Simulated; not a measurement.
# Cs2AgSbBr6: bonding charge in real space

Aim: see in Cs2AgSbBr6 how the density differs from that of free atoms, which states sit where, how charge passes between sublattices, where a hole goes and how compression changes the bonding charge. The geometry is as listed and is not relaxed.

Computed with an electronic-structure code (DFT PBE, scalar-relativistic, plane waves, PAW, unless a step's input says otherwise).

## (1) The starting structure

It takes space group Fm-3m (No. 225, cubic). The conventional cell has a = 11.379 Å, b = 11.379 Å, c = 11.379 Å, α = 90.00°, β = 90.00°, γ = 90.00°. Cs (site symmetry -43m) has 12 Br at 4.02 Å as nearest neighbours. Ag (site symmetry m-3m) has 6 Br at 2.86 Å as nearest neighbours. Sb (site symmetry m-3m) has 6 Br at 2.83 Å as nearest neighbours. Around Br (site symmetry 4mm) lie 1 Sb at 2.83 Å and 1 Ag at 2.86 Å and 4 Cs at 4.02 Å.

Structure file:

```cif
data_structure
_symmetry_space_group_name_H-M 'P 1'
_symmetry_Int_Tables_number 1
_cell_length_a 8.0458
_cell_length_b 8.0458
_cell_length_c 8.0458
_cell_angle_alpha 60.000
_cell_angle_beta 60.000
_cell_angle_gamma 60.000
_cell_volume 368.29
loop_
_atom_site_label
_atom_site_type_symbol
_atom_site_fract_x
_atom_site_fract_y
_atom_site_fract_z
_atom_site_occupancy
Cs1 Cs 0.75000 0.75000 0.75000 1
Cs2 Cs 0.25000 0.25000 0.25000 1
Ag1 Ag 0.50000 0.50000 0.50000 1
Sb1 Sb 0.00000 0.00000 0.00000 1
Br1 Br 0.75155 0.24845 0.24845 1
Br2 Br 0.24845 0.24845 0.75155 1
Br3 Br 0.24845 0.75155 0.75155 1
Br4 Br 0.24845 0.75155 0.24845 1
Br5 Br 0.75155 0.24845 0.75155 1
Br6 Br 0.75155 0.75155 0.24845 1
```

The structure comes from the Materials Project (structure only).

## (2) Ground state at the listed geometry

Input file input.yaml:

```yaml
crystal:
  lattice:
    - [0.0, 5.689253, 5.689253]
    - [5.689253, 0.0, 5.689253]
    - [5.689253, 5.689253, 0.0]
  atoms:
    - { symbol: Cs, position: [0.75, 0.75, 0.75] }
    - { symbol: Cs, position: [0.25, 0.25, 0.25] }
    - { symbol: Ag, position: [0.5, 0.5, 0.5] }
    - { symbol: Sb, position: [0.0, 0.0, 0.0] }
    - { symbol: Br, position: [0.751554, 0.248446, 0.248446] }
    - { symbol: Br, position: [0.248446, 0.248446, 0.751554] }
    - { symbol: Br, position: [0.248446, 0.751554, 0.751554] }
    - { symbol: Br, position: [0.248446, 0.751554, 0.248446] }
    - { symbol: Br, position: [0.751554, 0.248446, 0.751554] }
    - { symbol: Br, position: [0.751554, 0.751554, 0.248446] }
basis:
  ecutwfc: 420
  fft_grid_basis: typed
kpoints:
  mp_grid: { grid: [4, 4, 4] }
hamiltonian:
  xc: pbe
  pseudopotentials: { kind: paw }
scf:
  occupations: { method: gaussian, width: 0.05 }
output:
  forces: true
  stress: true
  eigenvalues: true
  bader: true
  write_density: true
  volumetric_format: npy
  elf: true
```

Run with:

```
> dft run input.yaml --threads 2 --pin off --max-ram 4096MiB --backend cpu --events-out ev --progress --plain --runs-dir out
```

What it wrote (excerpt; [...] marks lines left out):

```text
Warning: RAYON_NUM_THREADS=2 ignored (pool sized by the plan → 2); use --threads N
[...]
Pseudopotentials: kind: paw
Pseudopotential: Cs, paw, valence charge 9, recommended cutoff 420 eV (normal), Cs.paw
Pseudopotential: Ag, paw, valence charge 19, recommended cutoff 420 eV (normal), Ag.paw
Pseudopotential: Sb, paw, valence charge 15, recommended cutoff 420 eV (normal), Sb.paw
Pseudopotential: Br, paw, valence charge 7, recommended cutoff 420 eV (normal), Br.paw
Functional definition: PBE
[...]
Crystal: 10 atoms, lattice volume = 368.295 Å³
Basis set: ecut = 420 eV, 7239 PW (Γ), exchange–correlation on 108×108×108 points (8 copies of the dense FFT grid, shifted against one another)
Bands: 57, of which v1, the nominal top of the filled ones, is band 47 counted from 1 (46 counted from 0)
Symmetry: 48 space group operations
Space group: Fm-3m (ITA 225), of the structure as read, at distance tolerance 7.2e-5 Å
k-points: 8 of 64
[...]
SCF iter   1: F=—  HF=-42126.610188 eV  |F-HF|=—  |Δ(HF+E_count)|=         —  Δρ=6.95e-4  dr2=1.66e-3  ethr=1.77e-3  ⟨swp⟩=10.6  Hψ=2303  notcnv=0  defer=8
[...]
SCF iter   7: F=-42126.618702 eV  HF=-42126.618702 eV  |F-HF|=2.55e-10  |Δ(HF+E_count)|=   1.47e-7  Δρ=2.32e-6  dr2=2.84e-8  ethr=1.06e-10  ⟨swp⟩=16.1  Hψ=2425  notcnv=0
[...]
SCF converged after 7 iterations
Free energy (F): -42126.618702 eV
[...]
E sigma→0 (E₀):  -42126.618702 eV
Fermi energy:    4.384282 eV
[...]
--- Forces (eV/Å), atoms counted from 1 ---
  atom   1  Cs     0.00000000     0.00000000    -0.00000000
  atom   2  Cs     0.00000000    -0.00000000     0.00000000
  atom   3  Ag     0.00000000    -0.00000000     0.00000000
  atom   4  Sb     0.00000000    -0.00000000    -0.00000000
  atom   5  Br     0.03144182    -0.00000000    -0.00000000
  atom   6  Br     0.00000000    -0.00000000     0.03144182
  atom   7  Br    -0.03144182     0.00000000     0.00000000
  atom   8  Br     0.00000000     0.03144182     0.00000000
[...]
--- Stress (GPa, compression-positive) ---
        0.000919       0.000000      -0.000000
        0.000000       0.000919      -0.000000
        0.000000      -0.000000       0.000919
  P = ⅓ Tr σ = 0.0009 GPa (0.009 kbar)
--- Band table (eV; the first three rows and the last of 8) ---
[...]
--- Bader charges: 10 sites ---
  site symbol  charge [e]  shift [e]
     0     Cs      0.8700     0.0000
     1     Cs      0.8700     0.0000
     2     Ag      0.5010     0.0000
     3     Sb      1.3093     0.0000
     4     Br     -0.5917     0.0000
     5     Br     -0.5917     0.0000
     6     Br     -0.5917     0.0000
     7     Br     -0.5917     0.0000
     8     Br     -0.5917     0.0000
     9     Br     -0.5917     0.0000
  estimated error of the sums over rays = 4.0e-4 e
```

It took 52 s on 2 threads of Arm Neoverse N1, shared host; peak memory 0.72 GiB.

## (3) Density, ELF and deformation density

Axes a, b and c in the maps are those of this run's conventional cell (a, b, c = 11.379, 11.379, 11.379 Å).

Density in a lattice plane of the grid's cell (edges 11.38 and 11.38 Å, at 0.000 of the third edge), which holds Ag and Sb and Br.

Ten even steps from ' ' (0.01 e/Å³) to '@' (23.00 e/Å³):
```
..                    ..::..                    
                                                
                                                
                                                
                                                
                                                
                                                
                                                
::..                    ..                    ..
@@==                  ::@@::                  ==
::..                    ..                    ..
                                                
                                                
                                                
                                                
                                                
                                                
                                                
..                    ..::..                    
@@::                  ==@@==                  ::
```
Columns run along the first of these edges and rows up along the second, over one cell in 24 and 20 even steps from the bottom left corner. Atoms in the plane (fractional): Ag at (0.00, 0.50), Ag at (0.50, 0.00), Sb at (0.00, 0.00), Sb at (0.50, 0.50), Br at (0.25, 0.00), Br at (0.75, 0.50), Br at (0.00, 0.25), Br at (0.50, 0.75), Br at (0.25, 0.50), Br at (0.75, 0.00), Br at (0.00, 0.75), Br at (0.50, 0.25).

ELF in the same plane.

Ten even steps from ' ' (0.00) to '@' (0.89):
```
..------%%@@##@@%%..::++**++::..%%@@##@@%%------
----::..++%%@@%%==    ......    ==%%@@%%++..::--
##**==..  --++::    --******--    ::++--  ..==**
==%%@@**          ++@@@@++@@@@++          **@@%%
  ==@@%%::      ::%%@@==  ==@@%%::      ::%%@@==
++@@@@++          **@@%%==%%@@**          ++@@@@
****--    ::++--  ..==**##**==..  --++::    --**
....    ==%%@@%%++..::------::..++%%@@%%==    ..
**++::..%%@@##@@%%------..------%%@@##@@%%..::++
@@##--::%%--  ::@@++==      ==++@@::  --%%::--##
**++::..%%@@##@@%%------..------%%@@##@@%%..::++
....    ==%%@@%%++..::------::..++%%@@%%==    ..
****--    ::++--  ..==**##**==..  --++::    --**
++@@@@++          **@@%%==%%@@**          ++@@@@
  ==@@%%::      ::%%@@==  ==@@%%::      ::%%@@==
==%%@@**          ++@@@@++@@@@++          **@@%%
##**==..  --++::    --******--    ::++--  ..==**
----::..++%%@@%%==    ......    ==%%@@%%++..::--
..------%%@@##@@%%..::++**++::..%%@@##@@%%------
    ==++@@::  --%%::--##@@##--::%%--  ::@@++==  
```
Columns run along the first of these edges and rows up along the second, over one cell in 24 and 20 even steps from the bottom left corner. Atoms in the plane (fractional): Ag at (0.00, 0.50), Ag at (0.50, 0.00), Sb at (0.00, 0.00), Sb at (0.50, 0.50), Br at (0.25, 0.00), Br at (0.75, 0.50), Br at (0.00, 0.25), Br at (0.50, 0.75), Br at (0.25, 0.50), Br at (0.75, 0.00), Br at (0.00, 0.75), Br at (0.50, 0.25).

Both are smooth fields of the valence electrons: close to the nuclei they are not physical.

Maxima of ELF outside the ion cores: 0.90 beside Br, off the lines to its neighbours, 0.9 Å from Br; 0.90 in the shell around Br, 0.8 Å from Br.

The reference for the deformation density is the superposition of neutral spherical atoms (taken from a run stopped after its first cycle, not shown).

Deformation density: the crystal less neutral atoms. These are valence pseudo-densities (PAW): inside the atomic spheres they are not the true ones.

Deformation density in a lattice plane of the grid's cell (edges 8.05 and 8.05 Å, at 0.248 of the third edge), which holds Cs and Br.

Ten even steps from ' ' (-38.55 × 10⁻³ e/Å³) to '@' (42.19 × 10⁻³ e/Å³):
```
--==++******++++==========++******++++--::....::
--++**####%%%%**++========**##%%%%##****==::....
--++##**++##@@%%**++======++##@@@@**==****++--::
--++##++  ..%%%%##**++====++**##%%##..  ++**++--
====****--..::::--++++======++++--::--..::****==
====++**####%%--..==++++======++==::::########++
======++##%%@@%%++++++++========++++==##@@@@##**
++======++**##%%##**++++==----====++++**##%%##**
==========++++****++++======----======++++****++
================================================
============================++++++++============
==========================++++++++++++++++======
==========================++****==::==****++====
========--------==========++##%%**..::##%%##++==
==========------==========++##@@@@##::##@@@@##++
==========--------==========++##%%**..  ++%%##**
++============================++**##==::--**##**
================================++******####**++
======================================++****++==
======++++==================++++======----------
```
Columns run along the first of these edges and rows up along the second, over one cell in 24 and 20 even steps from the bottom left corner. Atoms in the plane (fractional): Cs at (0.25, 0.25), Br at (0.75, 0.25), Br at (0.25, 0.75), Br at (0.75, 0.75).

- Br–Sb (2.83 Å): Δρ is +0.03 e/Å³ at the midpoint.
- Ag–Br (2.86 Å): Δρ is +0.01 e/Å³ at the midpoint: little charge gathers at the midpoint.
- Br–Cs (4.02 Å): Δρ is about zero at the midpoint, with little build-up between the atoms.
- Outside the cores the largest gain is 0.04 e/Å³, 1.3 Å from a Br nucleus, and the largest loss 0.05 e/Å³, 1.1 Å from an Sb nucleus.
- The rearranged charge, half the integral of |Δρ|, is about 0.16 e an atom.
- Bader charges: Cs +0.87, Ag +0.50, Sb +1.31 and Br −0.59 e.

## (4) Densities by energy window

The windows are set from the levels of the base run, in eV from its Fermi level.

Changes to input.yaml since step 2:

```diff
@@ -26,9 +26,28 @@
   occupations: { method: gaussian, width: 0.05 }
+  n_extra_bands: 10
 output:
   forces: true
-  stress: true
+  stress: false
   eigenvalues: true
-  bader: true
-  write_density: true
+  bader: false
+  write_density: false
   volumetric_format: npy
-  elf: true
+  band_densities:
+    - { e_range: [-1.05, -0.44] }
+    - { e_range: [0.44, 1.05] }
+    - { e_range: [-5.33, -3.69] }
+    - { e_range: [-3.69, -2.07] }
+    - { e_range: [0.42, 2.76] }
+    - { e_range: [-5.34, -0.42] }
+    - { e_range: [-8.23, -8.08] }
+  dos:
+    e_range: [-30, 8]
+    de: 0.02
+    method: { smearing: { sigma: 0.03, scheme: gaussian } }
+    projected: { site_lists: { Ag: [Ag], Br: [Br], Cs: [Cs], Sb: [Sb] } }
+checkpoint:
+  read: start.run
+  write: ck
+  compress: false
+  write_wavefunctions: false
+  write_every: 100000
```

Run with:

```
> dft run input.yaml --threads 2 --pin off --max-ram 4096MiB --backend cpu --events-out ev --progress --plain --runs-dir out
```

What it wrote (excerpt; [...] marks lines left out):

```text
Warning: RAYON_NUM_THREADS=2 ignored (pool sized by the plan → 2); use --threads N
scf.n_extra_bands = 10 over 47 filled bands (N_el = 94.0): the run solves 57 bands
[...]
[... 6 set-up lines as earlier in the session ...]
[...]
Crystal: 10 atoms, lattice volume = 368.295 Å³
Basis set: ecut = 420 eV, 7239 PW (Γ), exchange–correlation on 108×108×108 points (8 copies of the dense FFT grid, shifted against one another)
Bands: 57, of which v1, the nominal top of the filled ones, is band 47 counted from 1 (46 counted from 0)
[... 1 set-up line as earlier in the session ...]
[...]
  atom   4  Sb     0.00000000    -0.00000000    -0.00000000
  atom   5  Br     0.03144302    -0.00000000    -0.00000000
  atom   6  Br     0.00000000    -0.00000000     0.03144302
  atom   7  Br    -0.03144302     0.00000000    -0.00000000
  atom   8  Br     0.00000000     0.03144302     0.00000000
[...]
--- Band table (eV; the first three rows and the last of 8) ---
[...]
--- Band densities, each state counted as filled ---
  window                                       electrons  max residual (eV)  cut levels
  e_range: [-1.05, -0.44]                       1.031250             2.2e-6           0
  e_range: [0.44, 1.05]                         0.375000             1.5e-4           0
  e_range: [-5.33, -3.69]                      12.218750             2.3e-6           0
  e_range: [-3.69, -2.07]                      24.406250             2.3e-6           0
  e_range: [0.42, 2.76]                         6.000000             1.6e-4           0
  e_range: [-5.34, -0.42]                      46.000000             2.3e-6           0
  e_range: [-8.23, -8.08]                      12.000000             4.6e-7           0
```

Wall time 14 s (2 threads of Arm Neoverse N1, shared host); peak memory 0.72 GiB.

| window (eV from the valence-band maximum) | what it holds | electrons a cell | main Löwdin character |
| --- | --- | --- | --- |
| −7.78 to −7.63 eV | a separate group of bands | 12.00 | Cs 5p (over 95 %) |
| −4.9 to 0.0 eV | the whole upper valence band | 46.00 | Br 4p (70 %) and Ag 4d (20 %) |
| −4.9 to −3.2 eV | the lower third of the upper valence band | 12.22 | Br 4p (50 %), Ag 4d (35 %) and Sb 5p (10 %) |
| −3.2 to −1.6 eV | the middle third of the upper valence band | 24.41 | Br 4p (75 %) and Ag 4d (20 %) |
| −0.6 to 0.0 eV | the top of the valence band | 1.03 | Br 4p (65 %), Ag 4d (15 %) and Sb 5s (15 %) |
| +0.9 to +3.2 eV | a separate group of bands | 6.00 | Sb 5p (55 %) and Br 4p (30 %) |
| +0.9 to +1.5 eV | the bottom of the conduction band | 0.38 | Sb 5p (55 %), Ag 5s (20 %) and Br 4p (15 %) |

Density of the top of the valence band, scaled to one electron a cell, in a lattice plane of the grid's cell (edges 8.05 and 8.05 Å, at 0.248 of the third edge), which holds Cs and Br.

Values in 10⁻³ per Å³, 12 rows by 12 columns:
```
  0.57   4.45   4.16   0.41   0.17   0.04   0.15   0.40   3.78   4.81   0.69   0.54
  0.57   9.87  26.12   1.34   3.52   0.54   0.45   3.25   2.34  25.76  10.87   0.69
  0.66   4.51  25.32  -9.65  26.67   4.69   0.50   4.46  26.60 -10.14  25.76   4.81
  0.92   0.95   3.87   1.35  26.12  10.88   1.05   1.09  10.89  26.60   2.34   3.78
  0.40   0.28   0.40   0.38   3.37   4.35   1.03   0.49   1.09   4.46   3.25   0.40
  0.05   0.08   0.08   0.05   0.15   0.45   0.49   1.03   1.05   0.50   0.45   0.15
  0.01   0.01   0.01   0.01   0.01   0.04   0.45   4.35  10.88   4.69   0.54   0.04
  0.01   0.04   0.07   0.07   0.04   0.01   0.15   3.37  26.12  26.67   3.52   0.17
  0.05   0.01   0.07  -0.01   0.07   0.01   0.05   0.38   1.35  -9.65   1.34   0.41
  0.41   0.09   0.01   0.07   0.07   0.01   0.08   0.40   3.87  25.32  26.12   4.16
  0.92   0.29   0.09   0.01   0.04   0.01   0.08   0.28   0.95   4.51   9.87   4.45
  0.65   0.92   0.41   0.05   0.01   0.01   0.05   0.40   0.92   0.66   0.57   0.57
```
Columns run along the first of these edges and rows up along the second, over one cell in 12 and 12 even steps from the bottom left corner. Atoms in the plane (fractional): Cs at (0.25, 0.25), Br at (0.75, 0.25), Br at (0.25, 0.75), Br at (0.75, 0.75).

Projected on a minimal set of atomic orbitals (Löwdin), they are Br 4p (65 %), Ag 4d (15 %) and Sb 5s (15 %). In space (atomic cells sized by Bader volumes) the density divides as Br about 70 %, Ag about 20 %, Sb about 10 % and Cs little. 

## (5) The crystal without its Cs atoms

The atoms left keep their places in the same cell.

Input file input.yaml:

```yaml
crystal:
  lattice:
    - [0.0, 5.689253, 5.689253]
    - [5.689253, 0.0, 5.689253]
    - [5.689253, 5.689253, 0.0]
  atoms:
    - { symbol: Ag, position: [0.5, 0.5, 0.5] }
    - { symbol: Sb, position: [0.0, 0.0, 0.0], spin: 1.0 }
    - { symbol: Br, position: [0.751554, 0.248446, 0.248446], spin: 1.0 }
    - { symbol: Br, position: [0.248446, 0.248446, 0.751554], spin: 1.0 }
    - { symbol: Br, position: [0.248446, 0.751554, 0.751554], spin: 1.0 }
    - { symbol: Br, position: [0.248446, 0.751554, 0.248446], spin: 1.0 }
    - { symbol: Br, position: [0.751554, 0.248446, 0.751554], spin: 1.0 }
    - { symbol: Br, position: [0.751554, 0.751554, 0.248446], spin: 1.0 }
magnetization:
  spin_polarized: true
basis:
  ecutwfc: 420
  fft_grid_basis: typed
kpoints:
  mp_grid: { grid: [4, 4, 4] }
hamiltonian:
  xc: pbe
  pseudopotentials: { kind: paw }
scf:
  occupations: { method: gaussian, width: 0.1 }
output:
  forces: true
  stress: true
  eigenvalues: true
  bader: true
  write_density: true
  volumetric_format: npy
  populations: true
```

Run with:

```
> dft run input.yaml --threads 2 --pin off --max-ram 4096MiB --backend cpu --events-out ev --progress --plain --runs-dir out
```

What it wrote (excerpt; [...] marks lines left out):

```text
Warning: RAYON_NUM_THREADS=2 ignored (pool sized by the plan → 2); use --threads N
[...]
[... 5 set-up lines as earlier in the session ...]
[...]
Crystal: 8 atoms, lattice volume = 368.295 Å³
Basis set: ecut = 420 eV, 7239 PW (Γ), exchange–correlation on 108×108×108 points (8 copies of the dense FFT grid, shifted against one another)
Bands: 50, of which v1, the nominal top of the filled ones, is band 38 counted from 1 (37 counted from 0)
[... 2 set-up lines as earlier in the session ...]
Magnetic group: BNS 225.116 (UNI 1618), of the structure as read, at distance tolerance 7.2e-5 Å
k-points: 8 of 64
[...]
Starting moments: Σ|m| = 7 μB on 7 of 8 sites
[...]
WARN: the starting moments were not kept: the SCF closed with an absolute magnetisation of 2.3e-5 μB, where they sum to 7 μB in size (7 sites). That is at most 0.1 of that sum. Measured as dr2_m measures the in/out step, that magnetisation stands 1.5e-11 eV from none, at or under the [...]
  atom   8  Br     0.00000000    -0.00000000     0.38692345
[...]
--- Stress (GPa, compression-positive) ---
       -2.533540       0.000000       0.000000
       -0.000000      -2.533540       0.000000
        0.000000       0.000000      -2.533540
  P = ⅓ Tr σ = -2.5335 GPa (-25.335 kbar)
--- Band table (eV; the first three rows and the last of 16) ---
[...]
--- Löwdin populations: 8 sites ---
  site symbol       q [e]    m [muB]
     0     Ag     18.3336    -0.0000
     1     Sb     14.0406     0.0000
     2     Br      7.2280    -0.0000
     3     Br      7.2280    -0.0000
     4     Br      7.2280    -0.0000
     5     Br      7.2280    -0.0000
     6     Br      7.2280    -0.0000
     7     Br      7.2280    -0.0000
  spilling = 0.003395 (of n_electrons = 76.000000)
--- Bader charges: 8 sites ---
  site symbol  charge [e]  shift [e]    m [muB]
     0     Ag      0.6014     0.0000     0.0000
     1     Sb      1.3928     0.0000     0.0000
     2     Br     -0.3324     0.0000     0.0000
     3     Br     -0.3324     0.0000     0.0000
     4     Br     -0.3324     0.0000     0.0000
     5     Br     -0.3324     0.0000     0.0000
     6     Br     -0.3324     0.0000     0.0000
     7     Br     -0.3324     0.0000     0.0000
  estimated error of the sums over rays = 5.3e-4 e
```

Run time: 66 s. Hardware: 2 threads of Arm Neoverse N1, shared host; peak memory 0.75 GiB.

(Continued in part 2 of 2.)
